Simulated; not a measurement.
# YbAg: LDA, GGA and meta-GGA on one cell, part 2 of 2

Aim: hold the geometry of YbAg and change the functional (LDA, PBEsol, r²SCAN), with LAPW and PAW, to see how pressure and electronic structure move. Some runs scale the volume too.

Several functionals; a database cell (COD). Earlier steps stand in the parts before.

## 7. PBEsol, PAW, volume × 0.96

input.yaml

```yaml
crystal:
  lattice:
    - [3.6289817431, 0.0, 0.0]
    - [0.0, 3.6289817431, 0.0]
    - [0.0, 0.0, 3.6289817431]
  atoms:
    - { symbol: Yb, position: [0.5, 0.5, 0.5] }
    - { symbol: Ag, position: [0.0, 0.0, 0.0] }
kpoints:
  mp_grid: { grid: [11, 11, 11] }
scf:
  occupations: { method: fermi_dirac, width: 0.05 }
hamiltonian:
  xc: pbesol
  pseudopotentials: { kind: paw }
output:
  forces: true
  stress: true
  eigenvalues: true
  efg: { contact_densities: true }
```

The program printed (excerpt; [...] marks lines left out):

```text
Ag, Yb: output.efg is read without spin–orbit coupling, which moves field gradients at and beside such atoms by some per cent and up to a factor of two; PAW files take it under magnetization.noncollinear and magnetization.spin_orbit
[...]
Pseudopotentials: kind: paw
Pseudopotential: Yb, paw, valence charge 24, recommended cutoff 420 eV (normal)
Pseudopotential: Ag, paw, valence charge 19, recommended cutoff 420 eV (normal)
Functional definition: PBEsol
[...]
Crystal: 2 atoms, lattice volume = 47.792 Å³
Basis set: ecut = 420 eV, 925 PW (Γ), exchange–correlation on 50×50×50 points (8 copies of the dense FFT grid, shifted against one another)
Bands: 26, of which v1, the nominal top of the filled ones, is band 22 counted from 1 (21 counted from 0)
Symmetry: 48 space group operations
Space group: Pm-3m (ITA 221), of the structure as read, at distance tolerance 3.6e-5 Å
k-points: 56 of 1331
[...]
Free energy (F): -21199.392466 eV
[...]
E sigma→0 (E₀):  -21199.378252 eV
Entropy (-TS):   -0.028428 eV (-14.214 meV/atom)
Fermi energy:    14.168178 eV
[...]
--- Forces (eV/Å), atoms counted from 1 ---
  atom   1  Yb     0.00000000     0.00000000     0.00000000
  atom   2  Ag    -0.00000000     0.00000000     0.00000000
[...]
--- Stress (GPa, compression-positive) ---
       -2.086268      -0.000000       0.000000
       -0.000000      -2.086268       0.000000
        0.000000       0.000000      -2.086268
  P = ⅓ Tr σ = -2.0863 GPa (-20.863 kbar)
--- PAW observables at the nuclei: V_zz in 10²¹ V/m², potentials from the cell's mean, atoms counted from 1 ---
  atom   1  Yb V_zz =    +0.000000   η = 0.0000   by run symmetry: forbidden
            electrostatic potential = -13562.762602 V   contact ρ = 6420825.855433 e/Å³
  atom   2  Ag V_zz =    +0.000000   η = 0.0000   by run symmetry: forbidden
            electrostatic potential = -7479.383896 V   contact ρ = 947051.979132 e/Å³
--- Band table (eV; the first three rows and the last of 56) ---
[... band rows left out ...]
[...]
```

Wall time 7.5 s (1 thread, shared host).

Result: pressure -2.09 GPa; no gap.

## 8. r²SCAN, LAPW

input.yaml

```yaml
crystal:
  lattice:
    - [3.6787, 0.0, 0.0]
    - [0.0, 3.6787, 0.0]
    - [0.0, 0.0, 3.6787]
  atoms:
    - { symbol: Yb, position: [0.5, 0.5, 0.5] }
    - { symbol: Ag, position: [0.0, 0.0, 0.0] }
kpoints:
  mp_grid: { grid: [11, 11, 11] }
  band_path:
    path:
      - [0.0, 0.0, 0.0]
      - [0.0, 0.5, 0.0]
      - [0.5, 0.5, 0.0]
      - [0.0, 0.0, 0.0]
      - [0.5, 0.5, 0.5]
      - [0.0, 0.5, 0.0]
      - [0.5, 0.5, 0.5]
      - [0.5, 0.5, 0.0]
    npoints: 5
scf:
  occupations: { method: fermi_dirac, width: 0.05 }
hamiltonian:
  xc: r2scan
  pseudopotentials: { kind: all_electron, lapw: { basis_error: 0.00025 } }
output:
  forces: true
  stress: true
  eigenvalues: true
```

The program printed (excerpt; [...] marks lines left out):

```text
LAPW: plane waves up to 8.266 Å⁻¹, error target 2.5e-4 eV per atom; small_component_spin mean_spin; Ag in spheres of 1.484 Å, 19 of its electrons in bands, Dirac shells []; Yb in spheres of 1.702 Å, 34 of its electrons in bands, Dirac shells []
[...]
[... 3 set-up lines as earlier in the session ...]
Functional definition: r2SCAN
[...]
Crystal: 2 atoms, lattice volume = 49.783 Å³
Basis set: ecut = 260.3075007334377 eV, 461 PW (Γ), exchange–correlation at level 3
Bands: 32, of which v1, the nominal top of the filled ones, is band 27 counted from 1 (26 counted from 0)
[... 2 set-up lines as earlier in the session ...]
k-points: 56 of 1331
[...]
the basis was enlarged: its passes take 15.6 MiB over the memory plan, 1 of 1 planned eigensolver slots
SCF iter  16: F=-527261.102389 eV  HF=-527261.102388 eV  |F-HF|=8.85e-9  |Δ(HF+E_count)|=   2.16e-7  Δρ=1.37e-6  dr2=1.38e-9  dr2_τ=2.35e-8  ethr=4.25e-12 (applied; sched 2.93e-12)  ⟨swp⟩=3.7  Hψ=6329  notcnv=0
[...]
NSCF: frozen V_eff on 36 k-points
SCF converged after 16 iterations
Free energy (F): -527261.102389 eV
[...]
E sigma→0 (E₀):  -527261.089751 eV
Entropy (-TS):   -0.025275 eV (-12.638 meV/atom)
Fermi energy:    14.984018 eV
[...]
--- Forces (eV/Å), atoms counted from 1 ---
  atom   1  Yb     0.00000000     0.00000000     0.00000000
  atom   2  Ag    -0.00000000     0.00000000    -0.00000000
[...]
--- Stress (GPa, compression-positive) ---
       -2.280258       0.000000       0.000000
        0.000000      -2.280258       0.000000
        0.000000       0.000000      -2.280258
  P = ⅓ Tr σ = -2.2803 GPa (-22.803 kbar)
--- Band table (eV; the first three rows and the last of 56) ---
[...]
```

It took 57 s on 1 thread, shared host.

Result: pressure -2.28 GPa; no gap.

## 9. r²SCAN, PAW

input.yaml: that of step 8 with these lines changed.

```diff
@@ -25,3 +25,3 @@
   xc: r2scan
-  pseudopotentials: { kind: all_electron, lapw: { basis_error: 0.00025 } }
+  pseudopotentials: { kind: paw }
 output:
@@ -30 +30,2 @@
   eigenvalues: true
+  efg: { contact_densities: true }
```

The program printed (excerpt; [...] marks lines left out):

```text
Ag, Yb: output.efg is read without spin–orbit coupling, which moves field gradients at and beside such atoms by some per cent and up to a factor of two; PAW files take it under magnetization.noncollinear and magnetization.spin_orbit
[...]
[... 1 set-up line as earlier in the session ...]
Pseudopotential: Yb, paw, valence charge 24, recommended cutoff 500 eV (meta_gga)
Pseudopotential: Ag, paw, valence charge 19, recommended cutoff 500 eV (meta_gga)
[... 1 set-up line as earlier in the session ...]
[...]
Crystal: 2 atoms, lattice volume = 49.783 Å³
Basis set: ecut = 500 eV, 1237 PW (Γ), exchange–correlation on 108×108×108 points (64 copies of the dense FFT grid, shifted against one another)
Bands: 26, of which v1, the nominal top of the filled ones, is band 22 counted from 1 (21 counted from 0)
[... 2 set-up lines as earlier in the session ...]
[...]
Free energy (F): -21410.457450 eV
[...]
E sigma→0 (E₀):  -21410.444803 eV
Entropy (-TS):   -0.025293 eV (-12.646 meV/atom)
Fermi energy:    13.633181 eV
[...]
--- Forces (eV/Å), atoms counted from 1 ---
  atom   1  Yb     0.00000000    -0.00000000    -0.00000000
  atom   2  Ag    -0.00000000     0.00000000    -0.00000000
[...]
--- Stress (GPa, compression-positive) ---
       -2.283389       0.000000       0.000000
        0.000000      -2.283389       0.000000
        0.000000       0.000000      -2.283389
  P = ⅓ Tr σ = -2.2834 GPa (-22.834 kbar)
--- PAW observables at the nuclei: V_zz in 10²¹ V/m², potentials from the cell's mean, atoms counted from 1 ---
  atom   1  Yb V_zz =    +0.000000   η = 0.0000   by run symmetry: forbidden
            electrostatic potential = -13563.084274 V   contact ρ = 6425895.170931 e/Å³
  atom   2  Ag V_zz =    +0.000000   η = 0.0000   by run symmetry: forbidden
            electrostatic potential = -7478.828122 V   contact ρ = 947835.682188 e/Å³
--- Band table (eV; the first three rows and the last of 56) ---
[... band rows left out ...]
[...]
```

Run time: 22 s. Hardware: 1 thread, shared host.

This run gives: pressure -2.28 GPa; no gap.

## 10. r²SCAN, LAPW, volume × 1.04

input.yaml

```yaml
crystal:
  lattice:
    - [3.7271094988, 0.0, 0.0]
    - [0.0, 3.7271094988, 0.0]
    - [0.0, 0.0, 3.7271094988]
  atoms:
    - { symbol: Yb, position: [0.5, 0.5, 0.5] }
    - { symbol: Ag, position: [0.0, 0.0, 0.0] }
kpoints:
  mp_grid: { grid: [11, 11, 11] }
scf:
  occupations: { method: fermi_dirac, width: 0.05 }
hamiltonian:
  xc: r2scan
  pseudopotentials: { kind: all_electron, lapw: { basis_error: 0.00025 } }
output:
  forces: true
  stress: true
  eigenvalues: true
```

The program printed (excerpt; [...] marks lines left out):

```text
LAPW: plane waves up to 8.149 Å⁻¹, error target 2.5e-4 eV per atom; small_component_spin mean_spin; Ag in spheres of 1.502 Å, 19 of its electrons in bands, Dirac shells []; Yb in spheres of 1.725 Å, 34 of its electrons in bands, Dirac shells []
[...]
[... 4 set-up lines as earlier in the session ...]
[...]
Crystal: 2 atoms, lattice volume = 51.775 Å³
Basis set: ecut = 252.97848488811536 eV, 461 PW (Γ), exchange–correlation at level 3
Bands: 32, of which v1, the nominal top of the filled ones, is band 27 counted from 1 (26 counted from 0)
[... 2 set-up lines as earlier in the session ...]
k-points: 56 of 1331
[...]
the basis was enlarged: its passes take 12.0 MiB over the memory plan, 1 of 1 planned eigensolver slots
[...]
the basis was enlarged: its passes take 15.2 MiB over the memory plan, 1 of 1 planned eigensolver slots
SCF iter  18: F=-527261.064502 eV  HF=-527261.064502 eV  |F-HF|=3.68e-8  |Δ(HF+E_count)|=   1.82e-7  Δρ=1.77e-6  dr2=2.17e-9  dr2_τ=9.70e-8  ethr=4.26e-12 (applied; sched 1.00e-12)  ⟨swp⟩=3.7  Hψ=6326  notcnv=0
[...]
SCF converged after 18 iterations
Free energy (F): -527261.064502 eV
[...]
E sigma→0 (E₀):  -527261.051514 eV
Entropy (-TS):   -0.025975 eV (-12.987 meV/atom)
Fermi energy:    14.298518 eV
[...]
--- Forces (eV/Å), atoms counted from 1 ---
  atom   1  Yb     0.00000000    -0.00000000    -0.00000000
  atom   2  Ag    -0.00000000     0.00000000     0.00000000
[...]
--- Stress (GPa, compression-positive) ---
       -3.754716       0.000000       0.000000
        0.000000      -3.754716       0.000000
        0.000000       0.000000      -3.754716
  P = ⅓ Tr σ = -3.7547 GPa (-37.547 kbar)
--- Band table (eV; the first three rows and the last of 56) ---
[...]
```

It took 54 s on 1 thread, shared host.

This run gives: pressure -3.75 GPa; no gap.

## 11. r²SCAN, PAW, volume × 1.04

input.yaml: that of step 10 with these lines changed.

```diff
@@ -14,3 +14,3 @@
   xc: r2scan
-  pseudopotentials: { kind: all_electron, lapw: { basis_error: 0.00025 } }
+  pseudopotentials: { kind: paw }
 output:
@@ -19 +19,2 @@
   eigenvalues: true
+  efg: { contact_densities: true }
```

The program printed (excerpt; [...] marks lines left out):

```text
Ag, Yb: output.efg is read without spin–orbit coupling, which moves field gradients at and beside such atoms by some per cent and up to a factor of two; PAW files take it under magnetization.noncollinear and magnetization.spin_orbit
[...]
[... 4 set-up lines as earlier in the session ...]
[...]
Crystal: 2 atoms, lattice volume = 51.775 Å³
Basis set: ecut = 500 eV, 1357 PW (Γ), exchange–correlation on 120×120×120 points (64 copies of the dense FFT grid, shifted against one another)
Bands: 26, of which v1, the nominal top of the filled ones, is band 22 counted from 1 (21 counted from 0)
[... 2 set-up lines as earlier in the session ...]
[...]
Free energy (F): -21410.419522 eV
[...]
E sigma→0 (E₀):  -21410.406530 eV
Entropy (-TS):   -0.025985 eV (-12.992 meV/atom)
Fermi energy:    12.998987 eV
[...]
--- Forces (eV/Å), atoms counted from 1 ---
  atom   1  Yb     0.00000000     0.00000000     0.00000000
  atom   2  Ag     0.00000000     0.00000000    -0.00000000
[...]
--- Stress (GPa, compression-positive) ---
       -3.759171      -0.000000      -0.000000
       -0.000000      -3.759171       0.000000
       -0.000000       0.000000      -3.759171
  P = ⅓ Tr σ = -3.7592 GPa (-37.592 kbar)
--- PAW observables at the nuclei: V_zz in 10²¹ V/m², potentials from the cell's mean, atoms counted from 1 ---
  atom   1  Yb V_zz =    +0.000000   η = 0.0000   by run symmetry: forbidden
            electrostatic potential = -13562.412717 V   contact ρ = 6425886.929409 e/Å³
  atom   2  Ag V_zz =    -0.000000   η = 0.0000   by run symmetry: forbidden
            electrostatic potential = -7478.219511 V   contact ρ = 947832.044640 e/Å³
--- Band table (eV; the first three rows and the last of 56) ---
[... band rows left out ...]
[...]
```

Run time: 20 s. Hardware: 1 thread, shared host.

Read from it: pressure -3.76 GPa; no gap.

## 12. Functionals side by side

| run | pressure (GPa) | SCF cycles, all passes |
| --- | --- | --- |
| LDA, LAPW | -6.36 | 17 |
| LDA, PAW | -6.36 | 9 |
| PBEsol, LAPW | -3.74 | 17 |
| PBEsol, PAW | -3.75 | 8 |
| PBEsol, LAPW, volume × 0.96 | -2.07 | 18 |
| PBEsol, PAW, volume × 0.96 | -2.09 | 8 |
| r²SCAN, LAPW | -2.28 | 16 |
| r²SCAN, PAW | -2.28 | 13 |
| r²SCAN, LAPW, volume × 1.04 | -3.75 | 18 |
| r²SCAN, PAW, volume × 1.04 | -3.76 | 15 |

## 13. Summary of results

The summary covers parts 1 to 2.

| quantity | value |
| --- | --- |
| pressure, LDA (LAPW) | -6.36 GPa |
| pressure, PBEsol (LAPW) | -3.74 GPa |
| pressure, r²SCAN (LAPW) | -2.28 GPa |
| pressure, PBEsol, LAPW, volume × 0.96 | -2.07 GPa |
| pressure, r²SCAN, LAPW, volume × 1.04 | -3.75 GPa |

What this shows: LAPW pressures run LDA (-6.4 GPa) < PBEsol (-3.7 GPa) < r²SCAN (-2.3 GPa); a lower pressure means a smaller equilibrium volume. Over the pairs set side by side here (LDA, PBEsol, PBEsol, r²SCAN, r²SCAN), PAW stays within 0.01 GPa of LAPW. Spin-orbit coupling is left out, though the cell holds Yb; in elements this heavy it can shift bands and gaps by tenths of an eV.
